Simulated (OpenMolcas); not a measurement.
# Au⁵⁺ among point charges: CASSCF and CASPT2 levels and susceptibility, part 2 of 2

How does a field of 6 point charges split the states of Au⁵⁺, and what χT follows?

OpenMolcas 26.06; ANO-RCC-VDZP, DKH2, active space 6 electrons in 5 orbitals (5d), orbitals: per spin and parity. Surroundings: 6 point charges of -1.5 e arranged as an octahedron (Oh), 1.95 Å from the ion. The steps go on from the part before.

## (6) State interaction with spin-orbit coupling

a.inp

```
&RASSI
NrOfJobIphs=3 5 45 50
1 2 3 4 5
1 2 3 4 5 6 7 8 9 10 11 12 13 14 15 16 17 18 19 20 21 22 23 24 25 26 27
28 29 30 31 32 33 34 35 36 37 38 39 40 41 42 43 44 45
1 2 3 4 5 6 7 8 9 10 11 12 13 14 15 16 17 18 19 20 21 22 23 24 25 26 27
28 29 30 31 32 33 34 35 36 37 38 39 40 41 42 43 44 45 46 47 48 49 50
IphNames
JOB001
JOB002
JOB003
EJob
SpinOrbit
DIPRint=1.0
SOCoupling=1000.0
Subsets=2
Property=9
'ANGMOM' 1 'ANGMOM' 2 'ANGMOM' 3 'MLTPL  1' 1 'MLTPL  1' 2 'MLTPL  1' 3
'AMFI' 1 'AMFI' 2 'AMFI' 3
SOProperty=3
'ANGMOM' 1 'ANGMOM' 2 'ANGMOM' 3
```

Run with:

```bash
OMP_NUM_THREADS=1 MOLCAS_MEM=1689 MOLCAS_PROJECT=a pymolcas a.inp > a.log
```

Standard output:

```text
SPIN-FREE ENERGIES:
  (Shifted by EMIN (a.u.) =     -18999.8839720693)

 SF State       Relative EMIN(au)   Rel lowest level(eV)    D:o, cm**(-1)      L_eff

     1             0.0000000000        0.0000000000              0.0000         2.0
     2             0.0000000000        0.0000000000              0.0000         2.0
     3             0.0000000000        0.0000000000              0.0000         2.0
     4             0.0269806404        0.7341806269           5921.5661         2.0
     5             0.0269806404        0.7341806269           5921.5661         2.0
     6             0.0792328173        2.1560347950          17389.5934         4.1
     7             0.0792328173        2.1560347950          17389.5934         4.1
     8             0.0792328173        2.1560347950          17389.5934         4.1
     9             0.0901639566        2.4534862496          19788.7011         4.6
    10             0.0901639566        2.4534862496          19788.7011         4.6
    11             0.0901639566        2.4534862496          19788.7011         4.6
    12             0.0995408208        2.7086437211          21846.6849         4.4
    13             0.0995408208        2.7086437211          21846.6849         4.4
    14             0.0995408208        2.7086437211          21846.6849         4.4
    51             0.1041200198        2.8332500736          22851.7030         5.0
    16             0.1095509511        2.9810332453          24043.6546         4.7
    15             0.1095509511        2.9810332453          24043.6546         4.7
    18             0.1102248584        2.9993711959          24191.5602         4.1
    19             0.1102248584        2.9993711959          24191.5602         4.1
    17             0.1102248584        2.9993711959          24191.5602         4.1
    21             0.1137455570        3.0951742863          24964.2642         2.9
    22             0.1137455570        3.0951742863          24964.2642         2.9
    20             0.1137455570        3.0951742863          24964.2642         2.9
    52             0.1228006636        3.3415762876          26951.6304         5.4
    53             0.1228006636        3.3415762876          26951.6304         5.4
    54             0.1228006636        3.3415762876          26951.6304         5.4
    23             0.1274938621        3.4692847260          27981.6684         3.2
    24             0.1274938621        3.4692847260          27981.6684         3.2
    25             0.1274938621        3.4692847260          27981.6684         3.2
    26             0.1284086994        3.4941787163          28182.4520         3.0
    27             0.1293547107        3.5199209969          28390.0775         4.2
    28             0.1293547107        3.5199209969          28390.0775         4.2
    29             0.1293547107        3.5199209969          28390.0775         4.2
    31             0.1331584911        3.6234271328          29224.9107         4.2
    30             0.1331584911        3.6234271328          29224.9107         4.2
    55             0.1399272791        3.8076152372          30710.4880         5.9
    56             0.1399272791        3.8076152372          30710.4880         5.9
    57             0.1399272791        3.8076152372          30710.4880         5.9
    32             0.1432549050        3.8981645511          31440.8175         4.0
    58             0.1498262186        4.0769791040          32883.0541         4.7
Eigenvalues of complex Hamiltonian:
   -----------------------------------
  (Shifted by EMIN (a.u.) =     -18999.8839720693)

 SO State       Relative EMIN(au)   Rel lowest level(eV)    D:o, cm**(-1)     J-value

     1            -0.0552494319        0.0000000002              0.0000         3.2
     2            -0.0552494319        0.0000000000              0.0000         3.0
     3            -0.0552110245        0.0010451177              8.4294         3.4
     4            -0.0552110245        0.0010451177              8.4294         3.0
     5            -0.0552110245        0.0010451177              8.4294         3.1
     6            -0.0545905533        0.0179289999            144.6071         3.1
     7            -0.0538938644        0.0368868716            297.5127         1.7
     8            -0.0538938644        0.0368868716            297.5127         3.6
     9            -0.0538938644        0.0368868718            297.5127         3.7
    10            -0.0233770169        0.8672925951           6995.1865         1.9
    11            -0.0233770169        0.8672925951           6995.1865         1.6
    12            -0.0233770169        0.8672925952           6995.1865         1.9
    13            -0.0135614638        1.1343874005           9149.4514         2.6
    14            -0.0135614638        1.1343874005           9149.4514         2.2
    15            -0.0135614638        1.1343874005           9149.4514         2.1
    16            -0.0082966495        1.2776502981          10304.9446         1.5
    17            -0.0082966495        1.2776502979          10304.9446         2.0
    18             0.0021176542        1.5610379361          12590.6201         2.3
    19             0.0021176542        1.5610379362          12590.6201         2.3
    20             0.0021176542        1.5610379362          12590.6201         2.3
    21             0.0093327270        1.7573700711          14174.1455         2.4
    22             0.0157624381        1.9323314226          15585.3040         1.0
    23             0.0161854578        1.9438423737          15678.1461         1.2
    24             0.0161854578        1.9438423739          15678.1461         1.2
    25             0.0161854578        1.9438423737          15678.1461         1.2
    26             0.0243841268        2.1669395247          17477.5459         3.1
    27             0.0335628092        2.4167041965          19492.0339         2.4
    28             0.0335628092        2.4167041967          19492.0339         3.7
    29             0.0335628092        2.4167041964          19492.0339         3.4
    30             0.0357753561        2.4769106638          19977.6318         3.1
    31             0.0357753561        2.4769106639          19977.6318         3.4
    32             0.0523191915        2.9270913581          23608.5840         3.5
    33             0.0523191915        2.9270913584          23608.5840         3.4
    34             0.0523191915        2.9270913583          23608.5840         3.3
    35             0.0592844764        3.1166264165          25137.2873         4.1
    36             0.0592844764        3.1166264162          25137.2873         4.3
    37             0.0592844764        3.1166264165          25137.2873         3.0
    38             0.0623314243        3.1995380917          25806.0151         4.2
    39             0.0623314243        3.1995380918          25806.0151         4.6
    40             0.0634861336        3.2309593340          26059.4445         4.7
    41             0.0646055972        3.2614214914          26305.1383         4.0
Weights of the five most important spin-orbit-free states for each spin-orbit state.

 SO State  Total energy (au)           Spin-free states, spin, and weights
 -------------------------------------------------------------------------------------------------------
    1        -0.055249       3 2.0  0.3845    1 2.0  0.1057    2 2.0  0.0995    4 2.0  0.0763    5 2.0  0.0763
    2        -0.055249       2 2.0  0.2936    1 2.0  0.2874    5 2.0  0.0763    4 2.0  0.0763   25 1.0  0.0315
    3        -0.055211       2 2.0  0.2947    3 2.0  0.2694    1 2.0  0.1719   26 1.0  0.0716    5 2.0  0.0468
    4        -0.055211       1 2.0  0.2783    2 2.0  0.2701    3 2.0  0.1877    4 2.0  0.0718   26 1.0  0.0716
    5        -0.055211       1 2.0  0.2858    3 2.0  0.2790    2 2.0  0.1713   26 1.0  0.0716    5 2.0  0.0631
    6        -0.054591       3 2.0  0.1374    2 2.0  0.1374    1 2.0  0.1374    5 2.0  0.1333    4 2.0  0.1333
    7        -0.053894       1 2.0  0.2808    2 2.0  0.2247    4 2.0  0.1361    5 2.0  0.0904   13 1.0  0.0266
    8        -0.053894       2 2.0  0.2846    1 2.0  0.2175    4 2.0  0.1966    5 2.0  0.0298   14 1.0  0.0269
    9        -0.053894       3 2.0  0.4964    5 2.0  0.2195   13 1.0  0.0253   10 1.0  0.0239   11 1.0  0.0205
   10        -0.023377       3 2.0  0.3962    1 2.0  0.1031    2 2.0  0.0806    6 1.0  0.0648   20 1.0  0.0577
   11        -0.023377       2 2.0  0.2845    1 2.0  0.1950    3 2.0  0.1004    7 1.0  0.0657   22 1.0  0.0604
   12        -0.023377       1 2.0  0.2818    2 2.0  0.2148    3 2.0  0.0833    6 1.0  0.0578   22 1.0  0.0485
```

These steps took 20 s in all on 1 thread of Arm Neoverse V2, shared host.

States without spin-orbit coupling:

| state | degeneracy | E (cm-1) | free-ion L (%) |
| --- | --- | --- | --- |
| 5T2 | 3 | 0 | D (100) |
| 5E | 2 | 5922 | D (100) |
| 3T1 | 3 | 17390 | H (61) |
| 3T2 | 3 | 19789 | H (73) |
| 3T1 | 3 | 21847 | H (67) |
| 1A1 | 1 | 22852 | G (48) |
| 3E | 2 | 24044 | H (75) |
| 3T2 | 3 | 24192 | G (74) |
| 3T1 | 3 | 24964 | P (56) |
| 1T1 | 3 | 26952 | I (66) |
| 3T2 | 3 | 27982 | F (73) |
| 3A2 | 1 | 28182 | F (100) |
| 3T1 | 3 | 28390 | H (44) |
| 3E | 2 | 29225 | G (73) |
| 1T2 | 3 | 30710 | I (95) |
| 3A1 | 1 | 31441 | G (100) |
| 1E | 2 | 32883 | G (67) |
| 3T1 | 3 | 33394 | G (44) |
| 1A1 | 1 | 33677 | I (49) |
| 3T2 | 3 | 34215 | D (89) |
| 1T2 | 3 | 34872 | I (66) |
| 1A2 | 1 | 35260 | I (97) |
| 1T1 | 3 | 35489 | G (65) |
| 3E | 2 | 37465 | D (94) |

With spin-orbit coupling:

```csv
E (cm-1),Degeneracy,Label,2S+1
0.0,2,E,5
8.4,3,T2,5
144.6,1,A1,5
297.5,3,T1,5
6995,3,T2,5
9149,3,T1,5
10305,2,E,5
12591,3,T2,5
14174,1,A2,5
15585,1,A1,5
15678,3,T1,5
17478,1,A1,3
19492,3,T1,3
19978,2,E,3
23609,3,T2,3
25137,3,T2,3
25806,2,E,3
26059,1,A2,3
26305,3,T1,3
26473,3,T2,3
26868,2,E,3
27558,3,T1,3
27813,3,T2,3
28047,3,T1,3
```

The table of states holds 24 of 43 computed; the rest, higher up, is left out.

Powder χT (cm³ K/mol): 0.52 at 2 K, 1.41 at 5 K, 2.29 at 10 K, 2.87 at 20 K, 3.41 at 50 K, 3.89 at 100 K, 4.21 at 150 K, 4.41 at 200 K, 4.54 at 250 K, 4.62 at 300 K.

A ligand-field fit to the states below 45000 cm-1 gives 10Dq = 5635 cm-1, B = 1002 cm-1 and C = 4172 cm-1 (C/B = 4.16), with a deviation of 58 cm-1.

Orbitals of the lowest block (energies include the constant potential of the surroundings):

| shell | space | energy (hartree) | mean occupation | ⟨r²⟩ (bohr²) |
| --- | --- | --- | --- | --- |
| 1s | inactive | -2976.0910 | 2.000 | 0.000362 |
| 2s | inactive | -531.2120 | 2.000 | 0.00591 |
| 2p | inactive | -461.7258 | 6.000 | 0.00497 |
| 3s | inactive | -128.0079 | 2.000 | 0.0385 |
| 3p | inactive | -107.3781 | 6.000 | 0.0394 |
| 3d | inactive | -84.1638 | 10.000 | 0.0330 |
| 4s | inactive | -29.2305 | 2.000 | 0.187 |
| 4p | inactive | -22.3078 | 6.000 | 0.212 |
| 4d | inactive | -13.5908 | 10.000 | 0.242 |
| 4f | inactive | -3.9306 | 14.000 | 0.294 |
| 5s | inactive | -4.7581 | 2.000 | 0.979 |
| 5p | inactive | -2.7643 | 6.000 | 1.24 |
| 5d | RAS2 |  | 6.000 | 2.03 |

## (7) CASPT2: IPEA 0.25, imaginary shift 0.1 (closed shells correlated: 5s 5p)

a.inp

```
>>> COPY JOB001 $Project.JobIph
&CASPT2
Multistate=5 1 2 3 4 5
NoMult
Frozen=14 16
IPEA=0.25
Imaginary=0.1
MaxIter=60
WThr=0.0 0.3 0.05
PrWF=0.5
NoMix
>>> COPY JOB002 $Project.JobIph
&CASPT2
Multistate=45 1 2 3 4 5 6 7 8 9 10 11 12 13 14 15 16 17 18 19 20 21 22
23 24 25 26 27 28 29 30 31 32 33 34 35 36 37 38 39 40 41 42 43 44 45
NoMult
Frozen=14 16
IPEA=0.25
Imaginary=0.1
MaxIter=60
WThr=0.0 0.3 0.05
PrWF=0.5
NoMix
>>> COPY JOB003 $Project.JobIph
&CASPT2
Multistate=50 1 2 3 4 5 6 7 8 9 10 11 12 13 14 15 16 17 18 19 20 21 22
23 24 25 26 27 28 29 30 31 32 33 34 35 36 37 38 39 40 41 42 43 44 45 46
47 48 49 50
NoMult
Frozen=14 16
IPEA=0.25
Imaginary=0.1
MaxIter=60
WThr=0.0 0.3 0.05
PrWF=0.5
NoMix
```

Standard output, shortened:

```text
[...]
      Active orbitals                            5   0
[...]
      E2 (Variational):          -0.1743599945
      Total energy:          -19000.0583320639
[...]
::    CASPT2 Root  1     Total energy: -19000.05833206
::    CASPT2 Root  2     Total energy: -19000.05834984
[...]
::    CASPT2 Root 27     Total energy: -18999.86465144
::    CASPT2 Root 28     Total energy: -18999.86469804
::    CASPT2 Root 29     Total energy: -18999.85802070
::    CASPT2 Root 30     Total energy: -18999.85022990
```

Time for this run: 6.1 s (1 thread of Arm Neoverse V2, shared host).

SS-CASPT2: lowest energy less the reference's lowest, -0.1744 hartree; reference weights 0.959 to 0.968.

Spin-free states, with their symmetry labels:

| state | degeneracy | E (cm-1) | free-ion L (%) |
| --- | --- | --- | --- |
| 5T2 | 3 | 0 | D (100) |
| 5E | 2 | 6181 | D (100) |
| 3T1 | 3 | 16536 | H (61) |
| 3T2 | 3 | 18894 | H (73) |
| 3T1 | 3 | 20887 | H (67) |
| 1A1 | 1 | 22150 | G (48) |
| 3T2 | 3 | 22835 | G (74) |
| 3T1 | 3 | 22996 | P (56) |
| 3E | 2 | 23202 | H (75) |
| 1T1 | 3 | 25793 | I (66) |
| 3T2 | 3 | 26146 | F (73) |
| 3A2 | 1 | 26273 | F (100) |
| 3T1 | 3 | 27398 | H (44) |
| 3E | 2 | 28131 | G (73) |
| 1T2 | 3 | 29733 | I (95) |
| 3A1 | 1 | 30184 | G (100) |
| 1E | 2 | 31247 | G (67) |
| 3T2 | 3 | 31645 | D (89) |
| 1A1 | 1 | 31806 | I (49) |
| 3T1 | 3 | 32256 | G (44) |
| 1T2 | 3 | 33357 | I (66) |
| 1T1 | 3 | 33627 | G (65) |
| 1A2 | 1 | 34338 | I (97) |
| 3E | 2 | 35043 | D (94) |

With spin-orbit coupling:

```csv
E (cm-1),Degeneracy,Label,2S+1
0,2,E,5
13,3,T2,5
190,1,A1,5
360,3,T1,5
6630,3,T2,5
9350,3,T1,5
9820,2,E,3
12700,3,T2,5
14500,1,A2,5
15390,1,A1,5
15610,3,T1,5
16910,1,A1,3
19070,3,T1,3
19340,2,E,3
22590,3,T2,3
24570,3,T2,3
25160,2,E,3
25430,1,A2,3
25460,3,T1,3
25760,3,T2,3
26000,2,E,3
26660,3,T1,3
27200,3,T2,3
27310,3,T1,3
```

Powder χT (cm³ K/mol): 0.34 at 2 K, 0.91 at 5 K, 1.78 at 10 K, 2.56 at 20 K, 3.21 at 50 K, 3.68 at 100 K, 4.00 at 150 K, 4.22 at 200 K, 4.37 at 250 K, 4.48 at 300 K.

## (8) The methods side by side

A. CASSCF
B. SS-CASPT2, IPEA 0.25, imaginary shift 0.1 (closed shells correlated: 5s 5p)

| method | ground state | first state of that spin (cm-1) | first gap with spin-orbit (cm-1) | χT at 300 K |
| --- | --- | --- | --- | --- |
| A | 5T2 | 5E 5922 | 8.4 | 4.62 |
| B | 5T2 | 5E 6181 | 12.8 | 4.48 |

## (9) Outcome

What follows sums up all 2 parts.

```
                                            quantity                                                                        value
                                              method  SS-CASPT2, IPEA 0.25, imaginary shift 0.1 (closed shells correlated: 5s 5p)
                              spin-free ground state                                              5T2, 3-fold in its orbital part
first state of the same spin within the active space                                                              5E at 6180 cm⁻¹
                                        lowest level                                               2-fold E, g = 0.00, 0.00, 0.00
                                          next level                                                                    12.8 cm⁻¹
                                         χT at 300 K                                                               4.48 cm³ K/mol
                           effective moment at 300 K                                                                      5.98 μB
```

Cost by method:

| method | time of its own steps | time with the reference |
| --- | --- | --- |
| A. CASSCF | 20 s | 20 s |
| B. SS-CASPT2, IPEA 0.25, imaginary shift 0.1, +5s 5p | 6.1 s | 26 s |

Times are of one thread on a shared host.

**Reading.** The spin-free ground state (5T2) comes to 100 % from free-ion D terms and keeps the highest spin of the shell. χT at 300 K is 4.48, against 3.01 cm³ K/mol for the spin alone, so orbital moment adds to it. An active space of the d shell alone favours high spin; real ions in strong fields can be low spin. CASPT2 does not keep the components of a term degenerate, and the means are used. The field of point charges can differ much from that of real complexes. With metal d orbitals alone active, the gaps between spin states are rough; where two lie within a few thousand cm-1, their order is open. This is an electrostatic model: the charges have no orbitals.
